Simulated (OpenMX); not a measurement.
Si under changes of volume

One of the cells (20.165 Å³/atom); the others are scaled copies at fixed shape and fractional positions:

```xyz
2
Lattice="0.0000 2.7219 2.7219 2.7219 0.0000 2.7219 2.7219 2.7219 0.0000" Properties=species:S:1:pos:R:3 pbc="T T T"
Si    2.7219    2.7219    2.7219
Si    4.0828    4.0828    4.0828
```

```yaml
Program: OpenMX 3.8.5
Functional: PBE
Potentials_or_basis: OpenMX 2013 PBE set, Si7.0-s3p3d2, fixed grid of 32 × 32 × 32 points
k_mesh: 9 × 9 × 9
Occupations: fermi-dirac, width 0.05 eV
Spin: no spin polarisation
```

| volume (Å³/atom) | energy over the lowest point (meV/atom) | gap on the mesh (eV) |
| --- | --- | --- |
| 18.955 | 38.80 | 0.51 |
| 19.358 | 20.66 | 0.56 |
| 19.761 | ? | ? |
| 20.165 | 1.83 | 0.64 |
| 20.568 | 0.00 | 0.67 |
| 20.971 | 2.62 | 0.70 |
| 21.375 | 9.26 | 0.74 |

Question: What does the run at 19.761 Å³/atom give?

Answer: Energy over the lowest point 8.55 meV/atom; gap on the mesh 0.60 eV.

Worked out: A Birch-Murnaghan fit of order 3 (a polynomial in V^(-2/3)) to the other rows has its minimum at 20.52 Å³/atom with B0 = V·E''(V) = 90 GPa and B' = 4.1. It gives 8.54 meV/atom at 19.761 Å³/atom, against the run's 8.55. A straight line through the other rows of the gap, of slope 1.87 eV per unit of ln V, gives 0.59 eV, against the run's 0.60.

Energies are extrapolated to zero smearing.

Caveats: an odd mesh through Γ misses points on the zone boundary, where band edges often lie; the basis of atomic orbitals isn't converged, which shifts pressures, moduli and gaps.

Timing: 7 timed runs behind this (PBE single point; inputs of 2 atoms) needed 70 to 74 s of wall time each (median 73 s), on one thread of Arm Neoverse V1. Launch command: `openmx Si.dat -nt 1 > Si.std`. The hosts were shared with other jobs, which can slow a run.
